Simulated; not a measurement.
# HfMo2 (Fd-3m): band structure from a Python script

Does HfMo2 (Fd-3m) have a gap, and where are its band edges? Wanted for HfMo2 (Fd-3m): a band structure.

Computed with an electronic-structure code, driven from Python. Level of theory: DFT PBE+D4, plane waves, norm-conserving potentials.

### Step 1. The structure

Symmetry: Fd-3m, No. 227, cubic system. Conventional cell: a = 7.555 Å, b = 7.555 Å, c = 7.555 Å, α = 90.00°, β = 90.00°, γ = 90.00°. Around Hf (site symmetry -43m) lie 12 Mo at 3.13 Å and 4 Hf at 3.27 Å. Mo (site symmetry -3m) has 6 Mo at 2.67 Å as nearest neighbours.

No structure file is read: the coordinates are typed or built in the script.

### Step 2. The script

File hfmo2_bands.py:

```python
"""Band structure of HfMo2."""

import warnings

import dft
import matplotlib.pyplot as plt
import numpy as np


def main() -> None:
    warnings.simplefilter("ignore", dft.DeckWarning)

    system = (
        dft.Lattice.of((0.0, 3.7775, 3.7775), (3.7775, 0.0, 3.7775), (3.7775, 3.7775, 0.0))
        .atom("Hf", (0.0, 0.0, 0.0))
        .atom("Hf", (0.25, 0.25, 0.25))
        .atom("Mo", (0.625, 0.625, 0.625))
        .atom("Mo", (0.125, 0.625, 0.625))
        .atom("Mo", (0.625, 0.625, 0.125))
        .atom("Mo", (0.625, 0.125, 0.625))
    )

    # the path, as fractions of this cell reciprocal vectors
    path = [
        ("G", (0.0, 0.0, 0.0)),
        ("X", (0.5, 0.0, 0.5)),
        ("U", (0.625, 0.25, 0.625)),
    ]
    model = (
        system.calculation()
        .pseudopotentials("nc")
        .functional("pbe", dispersion="d4")
        .occupations("gaussian")
        .kpoints(3, 3, 3, center="gamma")
        .band_structure([point for _, point in path], intervals=4)
    )
    out = model.run(threads=1, backend="cpu")
    summary = out.report

    for key in ("converged", "n_iterations", "n_electrons", "n_kpoints", "n_pw", "n_symmetry_ops", "free_energy_ev", "fermi_energy_ev"):
        print(f"{key:18s} {summary[key]}")

    bands = out.band_structure()
    fermi = bands.fermi_energy_ev
    reciprocal = 2 * np.pi * np.linalg.inv(out.lattice.cell_ang).T
    steps = np.linalg.norm(np.diff(bands.kpoints_frac @ reciprocal, axis=0), axis=1)
    distance = np.concatenate([[0], np.cumsum(steps)])
    fig, ax = plt.subplots(figsize=(5, 4))
    for channel, colour in zip(bands.channels, ("C0", "C3")):
        ax.plot(distance, channel.eigenvalues_ev - fermi, colour, lw=1)
    ax.set_xticks(distance[::4], [label for label, _ in path])
    ax.set(ylim=(-6, 6), ylabel="E - E_F (eV)", xlim=(0, distance[-1]))
    ax.grid(axis="x")
    fig.savefig("bands.png", dpi=100)
    first = bands.channels[0].eigenvalues_ev - fermi
    near = np.argsort(np.abs(first.mean(axis=0)))[:4]
    for band in sorted(near):
        print(f"band {band + 1}: {first[:, band].min():.3f} to {first[:, band].max():.3f} eV")


if __name__ == "__main__":
    main()
```

### Step 3. The run

Launch:

```bash
$ python hfmo2_bands.py
```

Output:

```text
converged          True
n_iterations       10
n_electrons        108.0
n_kpoints          4
n_pw               9409
n_symmetry_ops     48
free_energy_ev     -22130.514094072165
fermi_energy_ev    20.741982746522993
band 53: -1.283 to 0.308 eV
band 54: -1.283 to 0.794 eV
band 55: -0.638 to 0.794 eV
band 56: -0.638 to 0.794 eV
```

Wall time 17 s (1 thread, shared host).

Lines on the test bed's own set-up are left out of the output.

### Step 4. Size and end state of the run

The report of the run holds:

```tsv
item	value
SCF cycles in all	10
k-points solved	4
plane waves	9409
bands	65
valence electrons	108
free energy (eV)	-22130.51409
Fermi level (eV)	20.742
lowest empty less highest filled level on the mesh, by band count (eV)	-0.915
```

### Step 5. Band structure

The run's results hold a band table, bands.tsv.

From bands.tsv, the levels nearest the Fermi level at the path's corners, in eV from the Fermi level:

```
point  band 53  band 54  band 55  band 56  band 57  band 58  band 59  band 60
    Γ     0.31     0.79     0.79     0.79     1.32     1.32     1.70     1.70
    X    -1.28    -1.28    -0.64    -0.64     1.38     1.38     1.56     1.56
    U    -0.93    -0.76    -0.36     0.19     0.65     0.68     1.75     2.03
```

### Step 6. The command-line twin

Run from a file, the same calculation prints its log.

File input.yaml:

```yaml
crystal:
  lattice:
    - [0.0, 3.7775, 3.7775]
    - [3.7775, 0.0, 3.7775]
    - [3.7775, 3.7775, 0.0]
  atoms:
    - { symbol: Hf, position: [0.0, 0.0, 0.0] }
    - { symbol: Hf, position: [0.25, 0.25, 0.25] }
    - { symbol: Mo, position: [0.625, 0.625, 0.625] }
    - { symbol: Mo, position: [0.125, 0.625, 0.625] }
    - { symbol: Mo, position: [0.625, 0.625, 0.125] }
    - { symbol: Mo, position: [0.625, 0.125, 0.625] }
kpoints:
  mp_grid: { grid: [3, 3, 3], shift: [0.0, 0.0, 0.0] }
  band_path:
    path: [[0.0, 0.0, 0.0], [0.5, 0.0, 0.5], [0.625, 0.25, 0.625]]
    npoints: 4
hamiltonian:
  xc: pbe
  dispersion: d4
  pseudopotentials: { kind: nc }
scf:
  occupations: { method: gaussian }
```

Launch:

```bash
$ dft run input.yaml --threads 1 --pin off --max-ram 3072MiB --backend cpu --events-out ev --progress --plain --runs-dir out
```

Output:

```text
Warning: RAYON_NUM_THREADS=1 ignored (pool sized by the plan → 1); use --threads N
Engine: dft, x86_64-unknown-linux-gnu
Pseudopotentials: kind: nc
Pseudopotential: Hf, nc, valence charge 26, recommended cutoff 1143 eV (normal), Hf.nc.paw
Pseudopotential: Mo, nc, valence charge 14, recommended cutoff 1088.45545 eV (normal), Mo.nc.paw
Functional definition: PBE
  parameter kappa = 0.804
  parameter beta = 0.06672455060314922
  exchange = pbe_x(kappa = kappa, mu = beta*pi^2/3)
  correlation = pbe_c(beta = beta)
Crystal: 6 atoms, lattice volume = 107.806 Å³
Basis set: ecut = 1143 eV, 9409 PW (Γ)
Bands: 65, of which v1, the nominal top of the filled ones, is band 54 counted from 1 (53 counted from 0)
Symmetry: 48 space group operations
Space group: Fd-3m (ITA 227), of the structure as read, at distance tolerance 4.8e-5 Å
k-points: 4 of 27
Non-local potential: Hf, projectors of the file, l = 0: 2, l = 1: 2, l = 2: 2, l = 3: 2
Non-local potential: Mo, projectors of the file, l = 0: 2, l = 1: 2, l = 2: 2, l = 3: 1
Initial density: superposition of atomic densities (chi_scale 0.1, normalization cell, long waves kept (reshape's long-wave potential 0.00 eV rms))
Initial wavefunctions: pseudopotential atomic-orbital guess
Functional: x = pbe(κ = 0.804, μ = 0.2195149727645171), c = pbe(β = 0.06672455060314922)
SCF iter   1: F=—  HF=-22152.696170 eV  |F-HF|=—  |Δ(HF+E_count)|=         —  Δρ=2.26e-1  dr2=1.54e2  ethr=3.10e-3  ⟨swp⟩=6.0  Hψ=890  notcnv=0
preconditioner: auto → Resta (q_TF=auto, 2.729 Å⁻¹)  ε∞=4.1  [insulator: Δε(μ)=0.273 eV  Ē_g=19.935 eV  σ=0.100 eV  W_gap=0.84  n_scr=26 (ndim 8)  ℏωp=35.0 eV  f_vac=0.000  D(μ)=5.10/eV (n_scr^D=58)  ε∞_Penn≈4.1]
SCF iter   2: F=—  HF=-22135.209059 eV  |F-HF|=—  |Δ(HF+E_count)|=    1.75e1  Δρ=8.48e-2  dr2=2.58e1  ethr=3.10e-3  ⟨swp⟩=5.5  Hψ=759  notcnv=0  defer=9
SCF iter   3: F=—  HF=-22130.825417 eV  |F-HF|=—  |Δ(HF+E_count)|=    4.38e0  Δρ=2.99e-2  dr2=1.38e0  ethr=3.10e-3  ⟨swp⟩=4.5  Hψ=483  notcnv=0  defer=14
SCF iter   4: F=—  HF=-22130.577273 eV  |F-HF|=—  |Δ(HF+E_count)|=   2.48e-1  Δρ=1.28e-2  dr2=4.14e-1  ethr=1.28e-3  ⟨swp⟩=3.8  Hψ=541  notcnv=0  defer=9
SCF iter   5: F=—  HF=-22130.521796 eV  |F-HF|=—  |Δ(HF+E_count)|=   5.55e-2  Δρ=4.18e-3  dr2=4.08e-2  ethr=3.83e-4  ⟨swp⟩=1.5  Hψ=288  notcnv=0  defer=9
SCF iter   6: F=—  HF=-22130.518220 eV  |F-HF|=—  |Δ(HF+E_count)|=   3.58e-3  Δρ=2.22e-3  dr2=1.25e-2  ethr=3.78e-5  ⟨swp⟩=1.8  Hψ=265  notcnv=0  defer=9
SCF iter   7: F=—  HF=-22130.516005 eV  |F-HF|=—  |Δ(HF+E_count)|=   2.21e-3  Δρ=1.03e-3  dr2=3.23e-3  ethr=1.16e-5  ⟨swp⟩=2.0  Hψ=273  notcnv=0  defer=9
SCF iter   8: F=—  HF=-22130.515336 eV  |F-HF|=—  |Δ(HF+E_count)|=   6.69e-4  Δρ=2.11e-4  dr2=4.85e-5  ethr=2.99e-6  ⟨swp⟩=2.0  Hψ=310  notcnv=0  defer=9
SCF iter   9: F=—  HF=-22130.514100 eV  |F-HF|=—  |Δ(HF+E_count)|=   1.24e-3  Δρ=9.76e-5  dr2=2.33e-5  ethr=4.50e-8  ⟨swp⟩=2.8  Hψ=480  notcnv=0  defer=9
SCF iter  10: F=-22130.514094 eV  HF=-22130.514094 eV  |F-HF|=6.80e-8  |Δ(HF+E_count)|=   5.65e-6  Δρ=1.01e-5  dr2=8.39e-8  ethr=9.26e-11  ⟨swp⟩=13.5  Hψ=1397  notcnv=0
SCF 1 converged in 10 iterations: F = -22130.514094 eV  dr2 = 8.39e-8
NSCF: frozen V_eff on 9 k-points
SCF converged after 10 iterations
Free energy (F): -22130.514094 eV
Harris-Foulkes:  -22130.514094 eV  (|F-HF|=6.80e-8)
Internal energy: -22130.468941 eV  (E = F + TS)
E sigma→0 (E₀):  -22130.491517 eV
Entropy (-TS):   -0.045153 eV (-7.526 meV/atom)
Fermi energy:    20.741983 eV
--- Per-component energies (eV) ---
  E_band       = -92.512005
  E_kinetic    = 10000.261845
  E_local      = -16203.253869  (includes V_loc(G=0)·N_el)
  E_nonlocal   = -1617.354392
  E_hartree    = 5163.340703
  E_xc         = -3170.954205
  E_vxc        = -2598.824158  (∫ρ·V_xc dr)
  E_ewald      = -16299.952509
  E_disp       = -2.556514  (pairwise vdW)
  E_smearing   = -0.045153  (= −TS)
  E_closure    = 0.000000  (closes the sum)
  Σ components = -22130.514094   (vs F -22130.514094, Δ=0.00e0)
--- Band table (eV) ---
  k-point 0: bands = ["-40.9074", "-40.8784", "-40.1207", "-39.8325", "-39.8325", "-39.8325", "-15.3786", "-14.4949", "-14.4949", "-14.4949", "-14.2015", "-14.2015", "-13.5672", "-13.5672", "-13.5672", "-13.4570", "-13.4570", "-13.4570", "-9.6034", "-9.6034", "-9.6034", "-9.4194", "-9.4194", "-9.4194", "9.1109", "9.1330", "9.1330", "9.1330", "9.1464", "9.1472", "9.1472", "9.1472", "9.1567", "9.1567", "9.1567", "9.1614", "9.1614", "9.1614", "13.7685", "15.0039", "16.6522", "16.6522", "16.6522", "17.7571", "17.7571", "17.7571", "18.1299", "18.1299", "20.2921", "20.2921", "21.0497", "21.0497", "21.0497", "21.5362", "21.5362", "21.5362", "22.0586", "22.0586", "22.4460", "22.4460", "22.4460", "23.5894", "24.1860", "24.1860", "24.1860"]
  k-point 1: bands = ["-40.9014", "-40.8830", "-40.0744", "-39.8828", "-39.8327", "-39.8327", "-15.1468", "-14.4000", "-14.4000", "-14.3881", "-14.1089", "-14.1089", "-13.8384", "-13.7538", "-13.7538", "-13.5670", "-13.4773", "-13.4773", "-9.6020", "-9.6020", "-9.5899", "-9.4442", "-9.4160", "-9.4160", "9.1161", "9.1320", "9.1352", "9.1352", "9.1365", "9.1473", "9.1473", "9.1533", "9.1533", "9.1540", "9.1572", "9.1593", "9.1615", "9.1615", "14.9563", "15.6993", "16.7246", "17.1880", "17.1880", "17.2651", "18.1277", "18.1277", "18.6495", "18.6495", "19.3740", "19.8290", "19.8290", "20.0151", "20.0151", "20.7550", "21.7446", "21.7446", "22.0668", "22.0668", "22.2891", "22.3126", "22.7256", "22.7256", "23.4059", "23.4059", "24.9924"]
  k-point 2: bands = ["-40.8990", "-40.8850", "-40.0514", "-39.9068", "-39.8328", "-39.8328", "-15.0171", "-14.5423", "-14.2625", "-14.2625", "-14.1871", "-14.0481", "-13.8388", "-13.7769", "-13.7769", "-13.7312", "-13.5024", "-13.5024", "-9.6107", "-9.6107", "-9.5487", "-9.4801", "-9.4098", "-9.4098", "9.1184", "9.1335", "9.1335", "9.1341", "9.1383", "9.1463", "9.1463", "9.1505", "9.1545", "9.1555", "9.1555", "9.1587", "9.1619", "9.1619", "15.3301", "16.2446", "16.7724", "17.0769", "17.5219", "17.5219", "18.1380", "18.5976", "18.5976", "18.8915", "19.0634", "19.1500", "19.7689", "19.7996", "19.7996", "20.7945", "20.7945", "20.8512", "21.7718", "21.9189", "22.1654", "22.7890", "22.7890", "23.1613", "23.4855", "23.4855", "24.4593"]
  k-point 3: bands = ["-40.8951", "-40.8884", "-40.0163", "-39.9435", "-39.8328", "-39.8327", "-14.8667", "-14.5078", "-14.2589", "-14.2092", "-14.1832", "-14.1185", "-13.8283", "-13.8238", "-13.7755", "-13.7199", "-13.6827", "-13.5005", "-9.6315", "-9.6072", "-9.5386", "-9.4826", "-9.4096", "-9.4006", "9.1218", "9.1292", "9.1343", "9.1378", "9.1403", "9.1419", "9.1466", "9.1491", "9.1513", "9.1560", "9.1586", "9.1594", "9.1604", "9.1616", "16.3765", "16.4656", "16.5583", "17.4015", "17.6010", "18.0195", "18.3900", "18.4387", "18.5555", "18.6097", "18.8533", "18.9911", "19.0354", "19.5253", "19.8607", "20.0649", "20.6215", "21.2420", "21.3028", "21.3321", "22.6739", "22.9214", "23.2558", "23.4432", "23.7351", "23.7551", "24.1430"]
```

Run time: 13 s. Hardware: 1 thread of an x86-64 CPU, shared host; peak memory 0.52 GiB.

Script and command line differ by 0.000 meV in the energy.

### Step 7. What came out

| quantity | value |
| --- | --- |
| free energy | -22130.5141 eV (-3688.4190 eV/atom) |
| bands on the path | cross the Fermi level |

In words: Bands cross the Fermi level along the path, so it is a metal at this level. The computed bands are complete only to about 3.4 eV above the Fermi level. For a metal this mesh is coarse. Only differences from the Fermi energy are physical; the zero of the scale is a convention. Gaps and levels are Kohn-Sham values on a finite set of k-points, without spin-orbit coupling.
